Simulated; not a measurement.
# C₃F₆: one molecule under many settings

Aim: run C₃F₆ under a spread of inputs, and see what each costs and gives.

Method: the settings change from run to run; program: unnamed code, Gaussian basis.

### 1 The molecule

An earlier PBE0-D4 in a triple-zeta def2 set relaxation fixed the geometry.

SMILES `FC(F)=C(F)C(F)(F)F`, 9 atoms, charge 0, spin multiplicity 1.

Atoms are counted from 1 here; the program's logs count them from 0.

Bond lengths: F1–C2 1.301 Å, C2–F3 1.303 Å, C2–C4 1.326 Å, C4–F5 1.331 Å, C4–C6 1.496 Å, C6–F7 1.328 Å, C6–F8 1.336 Å, C6–F9 1.336 Å. Angles: F1–C2–F3 112.0°, F1–C2–C4 125.6°, F3–C2–C4 122.4°, C2–C4–F5 119.2°, C2–C4–C6 127.4°, F5–C4–C6 113.4°, C4–C6–F7 111.9°, C4–C6–F8 110.5°, C4–C6–F9 110.5°, F7–C6–F8 108.3°, F7–C6–F9 108.3°, F8–C6–F9 107.1°.

Geometry (Å):

| atom | x (Å) | y (Å) | z (Å) |
| --- | --- | --- | --- |
| F1 | 1.2301 | -1.7451 | 0.0585 |
| C2 | 1.0817 | -0.6501 | -0.6274 |
| F3 | 1.9455 | -0.5611 | -1.5993 |
| C4 | 0.1726 | 0.2880 | -0.3971 |
| F5 | 0.1350 | 1.3619 | -1.1824 |
| C6 | -0.8664 | 0.3009 | 0.6793 |
| F7 | -0.8018 | -0.7830 | 1.4444 |
| F8 | -2.0900 | 0.3672 | 0.1475 |
| F9 | -0.7182 | 1.3750 | 1.4596 |

### 2 MP2/def2-TZVPD

File in.yaml:

```yaml
crystal:
  periodic: [false, false, false]
  atoms:
    - {symbol: F, position_ang: [1.230090, -1.745115, 0.058498]}
    - {symbol: C, position_ang: [1.081664, -0.650051, -0.627426]}
    - {symbol: F, position_ang: [1.945465, -0.561129, -1.599319]}
    - {symbol: C, position_ang: [0.172624, 0.287968, -0.397082]}
    - {symbol: F, position_ang: [0.135019, 1.361865, -1.182396]}
    - {symbol: C, position_ang: [-0.866373, 0.300901, 0.679276]}
    - {symbol: F, position_ang: [-0.801846, -0.783002, 1.444360]}
    - {symbol: F, position_ang: [-2.090030, 0.367175, 0.147494]}
    - {symbol: F, position_ang: [-0.718216, 1.374987, 1.459594]}
basis:
  gaussian: {orbitals: def2-TZVPD}
hamiltonian: {xc: {name: HF}}
correlation: {method: mp2}
output: {forces: true}
```

Command:

```console
> dft run in.yaml --threads 2 --pin off --events-out ev --progress --plain --max-ram 32768MiB --backend cuda --devices 0, --max-vram 18GiB
```

The log of the run:

```text
Functional definition: HF
  name "HF"
  cite "Fock, Z. Phys. 61, 126 (1930) doi:10.1007/BF01340294"
  parent pbe
  exchange = exact_x
  correlation = 0
2280 factors; integrals over basis functions are off by at most 8.5e-4 eV
mean field evaluation 1: about -19328.2415 eV, gradient 5.4e1 eV
mean field evaluation 2: about -19328.4828 eV, gradient 5.5e1 eV
mean field evaluation 4: about -19333.6711 eV, gradient 5.0e0 eV
mean field evaluation 8: about -19333.7487 eV, gradient 4.2e-1 eV
mean field -19333.74933750 eV, -710.5021832670 hartree, gradient 6.9e-6 eV, S^2 0.000000; 0 other end points of the search recorded, 0 dependent functions left out
9 core orbitals not correlated: weight in the atoms' cores, before any rotation towards them, 1.000 or more for the frozen orbitals, at most 0.000 for the correlated occupied ones
reference -19333.74933750 eV, -710.5021832670 hartree; 27, 27 occupied and 315, 315 virtual orbitals, 2280 factors
second order -52.95210116 eV of doubles, -0.00000000 eV of singles
the calculation of the forces begins
mean field evaluation 16: about -19333.4317 eV, gradient 1.9e0 eV
Total energy: -19386.70143866 eV, -712.4481370925 hartree
Atom 0 at     1.230090    -1.745115     0.058498 Å, force     0.010466    -0.257734     0.186677 eV/Å
Atom 1 at     1.081664    -0.650051    -0.627426 Å, force     0.051680    -0.070207    -0.000346 eV/Å
Atom 2 at     1.945465    -0.561129    -1.599319 Å, force     0.194159     0.047797    -0.239241 eV/Å
Atom 3 at     0.172624     0.287968    -0.397082 Å, force    -0.296559     0.054020     0.268552 eV/Å
Atom 4 at     0.135019     1.361865    -1.182396 Å, force     0.001879     0.251703    -0.195702 eV/Å
Atom 5 at    -0.866373     0.300901     0.679276 Å, force     0.122147    -0.019930    -0.111844 eV/Å
Atom 6 at    -0.801846    -0.783002     1.444360 Å, force     0.027404    -0.155838     0.090869 eV/Å
Atom 7 at    -2.090030     0.367175     0.147494 Å, force    -0.145104     0.009228    -0.085158 eV/Å
Atom 8 at    -0.718216     1.374987     1.459594 Å, force     0.033927     0.140961     0.086191 eV/Å
Dipole moment:     0.161086    -0.132951    -0.066326 e Å
```

Wall time 8 s (1 × H100 (card shared with other runs) with 2 threads of AMD EPYC 7R13, shared host); peak host memory 1.3 GiB.

Largest force 0.404 eV/Å, dipole 1.05 D.

### 3 B2PLYP/def2-mTZVP

This run has the search for lower states set to light.

in.yaml, as its differences from that of step 2:

```diff
@@ -13,5 +13,4 @@
 basis:
-  gaussian: {orbitals: def2-TZVPD}
-hamiltonian: {xc: {name: HF}}
-correlation: {method: mp2}
-output: {forces: true}
+  gaussian: {orbitals: def2-mTZVP}
+hamiltonian: {xc: {name: B2PLYP}}
+scf: {lower_state_search: light}
```

Command:

```console
> dft run in.yaml --threads 2 --pin off --events-out ev --progress --plain --max-ram 32768MiB --backend cpu
```

The log of the run:

```text
Functional definition: B2PLYP
  name "B2PLYP"
  cite "Grimme, J. Chem. Phys. 124, 034108 (2006) doi:10.1063/1.2148954"
  cite "Becke, Phys. Rev. A 38, 3098 (1988) doi:10.1103/PhysRevA.38.3098"
  cite "Lee, Yang & Parr, Phys. Rev. B 37, 785 (1988) doi:10.1103/PhysRevB.37.785"
  parameter a = 0.53
  parameter c = 0.27
  exchange = (1 - a)*b88_x + a*exact_x
  correlation = (1 - c)*lyp_c + c*(mp2_os + mp2_ss)
1408 factors; integrals over basis functions are off by at most 8.7e-4 eV
mean field evaluation 1: about -19386.7118 eV, gradient 5.0e1 eV
mean field evaluation 2: about -19386.8131 eV, gradient 5.0e1 eV
mean field evaluation 4: about -19390.4461 eV, gradient 3.9e0 eV
mean field evaluation 8: about -19390.4751 eV, gradient 4.8e-1 eV
mean field evaluation 16: about -19390.4755 eV, gradient 2.1e-4 eV
mean field -19390.47547557 eV, -712.5868303909 hartree, gradient 8.5e-6 eV, S^2 0.000000; 0 other end points of the search recorded, 0 dependent functions left out
9 core orbitals not correlated: weight in the atoms' cores, before any rotation towards them, 1.000 or more for the frozen orbitals, at most 0.000 for the correlated occupied ones
reference -19390.47559969 eV, -712.5868349522 hartree; 27, 27 occupied and 135, 135 virtual orbitals, 1408 factors
second order -50.93873777 eV of doubles, -0.00000000 eV of singles
Total energy: -19404.22905889 eV, -713.0922652553 hartree
```

Wall time 6.5 s (2 threads of AMD EPYC 7R13, shared host); peak memory 0.46 GiB.

### 4 r2SCAN50/def2-mTZVP

This run has the search for lower states set to light.

in.yaml, as its differences from that of step 3:

```diff
@@ -14,3 +14,4 @@
   gaussian: {orbitals: def2-mTZVP}
-hamiltonian: {xc: {name: B2PLYP}}
+hamiltonian: {xc: {name: r2SCAN50}}
 scf: {lower_state_search: light}
+output: {forces: true}
```

Launched as before.

The log of the run:

```text
Functional definition: r2SCAN50
  name "r2SCAN50"
  cite "Bursch, Neugebauer, Ehlert & Grimme, J. Chem. Phys. 156, 134105 (2022) doi:10.1063/5.0086040"
  cite "Furness, Kaplan, Ning, Perdew & Sun, J. Phys. Chem. Lett. 11, 8208 (2020) doi:10.1021/acs.jpclett.0c02405"
  cite "Furness, Kaplan, Ning, Perdew & Sun, J. Phys. Chem. Lett. 11, 9248 (2020) doi:10.1021/acs.jpclett.0c03077"
  parent r2scan
  parameter a = 0.5
  parameter k0 = 0.174
  parameter k1 = 0.065
  parameter a1 = 4.9479
  exchange = (1 - a)*r2scan_x(k0 = k0, k1 = k1, a1 = a1) + a*exact_x
  correlation = r2scan_c
1408 factors; integrals over basis functions are off by at most 8.7e-4 eV
mean field evaluation 1: about -19401.7322 eV, gradient 4.8e1 eV
mean field evaluation 2: about -19402.1413 eV, gradient 4.7e1 eV
mean field evaluation 4: about -19404.9885 eV, gradient 1.8e0 eV
mean field evaluation 8: about -19405.1068 eV, gradient 1.0e-1 eV
mean field evaluation 16: about -19405.1068 eV, gradient 7.4e-5 eV
mean field -19405.10679444 eV, -713.1245214419 hartree, gradient 7.4e-5 eV, S^2 0.000000; 0 other end points of the search recorded, 0 dependent functions left out
the calculation of the forces begins
reference -19405.10679833 eV, -713.1245215847 hartree; 36, 36 occupied and 135, 135 virtual orbitals, 1408 factors
Total energy: -19405.10679833 eV, -713.1245215847 hartree
Atom 0 at     1.230090    -1.745115     0.058498 Å, force    -0.085908     0.616598    -0.384155 eV/Å
Atom 1 at     1.081664    -0.650051    -0.627426 Å, force    -0.166070     0.217466     0.006430 eV/Å
Atom 2 at     1.945465    -0.561129    -1.599319 Å, force    -0.500682    -0.068486     0.576956 eV/Å
Atom 3 at     0.172624     0.287968    -0.397082 Å, force     0.458085    -0.276208    -0.267111 eV/Å
Atom 4 at     0.135019     1.361865    -1.182396 Å, force     0.007814    -0.499369     0.374816 eV/Å
Atom 5 at    -0.866373     0.300901     0.679276 Å, force    -0.373276     0.087197     0.323874 eV/Å
Atom 6 at    -0.801846    -0.783002     1.444360 Å, force    -0.024648     0.674820    -0.492742 eV/Å
Atom 7 at    -2.090030     0.367175     0.147494 Å, force     0.792400    -0.045474     0.361378 eV/Å
Atom 8 at    -0.718216     1.374987     1.459594 Å, force    -0.107715    -0.706544    -0.499446 eV/Å
Dipole moment:     0.174179    -0.152056    -0.065345 e Å
```

Wall time 7.5 s (2 threads of AMD EPYC 7R13, shared host); peak memory 0.49 GiB.

Largest force 0.872 eV/Å, dipole 1.15 D.

### 5 r2SCAN50/cc-pVDZ

Set apart from the defaults: unrestricted orbitals, high accuracy.

in.yaml, as its differences from that of step 4:

```diff
@@ -13,5 +13,5 @@
 basis:
-  gaussian: {orbitals: def2-mTZVP}
+  gaussian: {orbitals: cc-pVDZ}
+magnetization: {spin_polarized: true, initial_magnetization: 0}
 hamiltonian: {xc: {name: r2SCAN50}}
-scf: {lower_state_search: light}
-output: {forces: true}
+accuracy: high
```

The command is unchanged.

The log of the run:

```text
Functional definition: r2SCAN50
  name "r2SCAN50"
  cite "Bursch, Neugebauer, Ehlert & Grimme, J. Chem. Phys. 156, 134105 (2022) doi:10.1063/5.0086040"
  cite "Furness, Kaplan, Ning, Perdew & Sun, J. Phys. Chem. Lett. 11, 8208 (2020) doi:10.1021/acs.jpclett.0c02405"
  cite "Furness, Kaplan, Ning, Perdew & Sun, J. Phys. Chem. Lett. 11, 9248 (2020) doi:10.1021/acs.jpclett.0c03077"
  parent r2scan
  parameter a = 0.5
  parameter k0 = 0.174
  parameter k1 = 0.065
  parameter a1 = 4.9479
  exchange = (1 - a)*r2scan_x(k0 = k0, k1 = k1, a1 = a1) + a*exact_x
  correlation = r2scan_c
2814 factors; integrals over basis functions are off by at most 2.6e-9 eV
mean field evaluation 1: about -19394.5821 eV, gradient 3.2e1 eV
mean field evaluation 2: about -19394.9467 eV, gradient 3.1e1 eV
mean field evaluation 4: about -19397.7960 eV, gradient 1.1e0 eV
mean field evaluation 8: about -19398.5325 eV, gradient 1.4e-1 eV
mean field evaluation 16: about -19398.5326 eV, gradient 8.0e-5 eV
mean field -19398.53257235 eV, -712.8829232363 hartree, gradient 6.4e-8 eV, S^2 0.000000; 1 other end points of the search recorded, 0 dependent functions left out
reference -19398.53257267 eV, -712.8829232480 hartree; 36, 36 occupied and 90, 90 virtual orbitals, 2814 factors
Total energy: -19398.53257267 eV, -712.8829232480 hartree
```

Run time: 25 s. Hardware: 2 threads of AMD EPYC 7R13, shared host; peak memory 1.2 GiB.

⟨S²⟩ 0.000.

### 6 CAM-B3LYP/6-31G*

This run has charge +1, multiplicity 2, atoms shaken by 0.15 Å, density fitting with def2-universal-jkfit, a point charge of 2.00 e beside it, D4 dispersion.

File in.yaml:

```yaml
crystal:
  periodic: [false, false, false]
  atoms:
    - {symbol: F, position_ang: [1.066821, -1.898381, 0.101293]}
    - {symbol: C, position_ang: [1.136524, -0.702911, -0.619756]}
    - {symbol: F, position_ang: [2.111569, -0.566704, -1.472560]}
    - {symbol: C, position_ang: [0.202555, 0.261695, -0.437775]}
    - {symbol: F, position_ang: [-0.044469, 1.418074, -1.184881]}
    - {symbol: C, position_ang: [-0.680143, 0.234858, 0.678027]}
    - {symbol: F, position_ang: [-0.797318, -0.760750, 1.356579]}
    - {symbol: F, position_ang: [-2.274724, 0.384103, -0.094249]}
    - {symbol: F, position_ang: [-0.468302, 1.424508, 1.519170]}
basis:
  gaussian: {orbitals: "6-31G*", fitting: {mean_field: def2-universal-jkfit}, point_charges: [{charge: 2.00, position_ang: [6.220, -0.496, -0.484]}]}
total_charge: 1
magnetization: {spin_polarized: true, initial_magnetization: 1}
hamiltonian: {xc: {name: CAM-B3LYP}, dispersion: d4}
output: {forces: true}
```

Same command.

The log of the run:

```text
Functional definition: CAM-B3LYP
  name "CAM-B3LYP"
  cite "Yanai, Tew & Handy, Chem. Phys. Lett. 393, 51 (2004) doi:10.1016/j.cplett.2004.06.011"
  cite "Iikura, Tsuneda, Yanai & Hirao, J. Chem. Phys. 115, 3540 (2001) doi:10.1063/1.1383587"
  cite "Becke, Phys. Rev. A 38, 3098 (1988) doi:10.1103/PhysRevA.38.3098"
  cite "Lee, Yang & Parr, Phys. Rev. B 37, 785 (1988) doi:10.1103/PhysRevB.37.785"
  cite "Vosko, Wilk & Nusair, Can. J. Phys. 58, 1200 (1980) doi:10.1139/p80-159"
  parameter alpha = 0.19
  parameter beta = 0.46
  parameter omega = 0.33/bohr
  parameter ac = 0.81
  # Exact exchange under (alpha + beta erf(omega r))/r, Becke's under what is left of 1/r.
  exchange = (1 - alpha - beta)*b88_x + beta*b88_x_sr(omega) + alpha*exact_x + beta*exact_x_lr(omega)
  correlation = (1 - ac)*vwn5_c + ac*lyp_c
687 factors; integrals over basis functions are off by at most 4.8e-2 eV
687 factors; integrals over basis functions are off by at most 3.2e-7 eV
mean field evaluation 1: about -19375.8186 eV, gradient 5.4e1 eV
mean field evaluation 2: about -19231.8503 eV, gradient 1.8e2 eV
mean field evaluation 4: about -19385.5466 eV, gradient 7.3e0 eV
mean field evaluation 8: about -19385.9154 eV, gradient 1.3e0 eV
mean field evaluation 16: about -19385.9729 eV, gradient 4.8e-2 eV
mean field evaluation 32: about -19385.9731 eV, gradient 2.4e-4 eV
mean field -19385.97310381 eV, -712.4213712806 hartree, gradient 2.2e-6 eV, S^2 0.787729; 6 other end points of the search recorded, 0 dependent functions left out
the calculation of the forces begins
reference -19385.97316887 eV, -712.4213736716 hartree; 36, 35 occupied and 99, 100 virtual orbitals, 687 factors
Total energy: -19386.11969927 eV, -712.4267585641 hartree
Atom 0 at     1.066821    -1.898381     0.101293 Å, force     0.653503     4.322316    -2.676474 eV/Å
Atom 1 at     1.136524    -0.702911    -0.619756 Å, force     1.083732    -4.138029     0.209997 eV/Å
Atom 2 at     2.111569    -0.566704    -1.472560 Å, force    -1.016501    -0.585725     1.177269 eV/Å
Atom 3 at     0.202555     0.261695    -0.437775 Å, force    -2.798362     4.743331    -2.661012 eV/Å
Atom 4 at    -0.044469     1.418074    -1.184881 Å, force     2.014497    -3.845745     1.801841 eV/Å
Atom 5 at    -0.680143     0.234858     0.678027 Å, force    -3.132572     6.780241     2.244418 eV/Å
Atom 6 at    -0.797318    -0.760750     1.356579 Å, force    -0.430096    -3.114919     2.049324 eV/Å
Atom 7 at    -2.274724     0.384103    -0.094249 Å, force     3.902017    -0.190396     1.288719 eV/Å
Atom 8 at    -0.468302     1.424508     1.519170 Å, force    -1.082038    -3.953028    -3.412282 eV/Å
Dipole moment:     0.167449    -0.257027    -0.130759 e Å
```

Wall time 23 s (2 threads of AMD EPYC 7R13, shared host); peak memory 0.6 GiB.

Largest force 7.799 eV/Å, ⟨S²⟩ 0.788.

(Continued in part 2 of 2.)
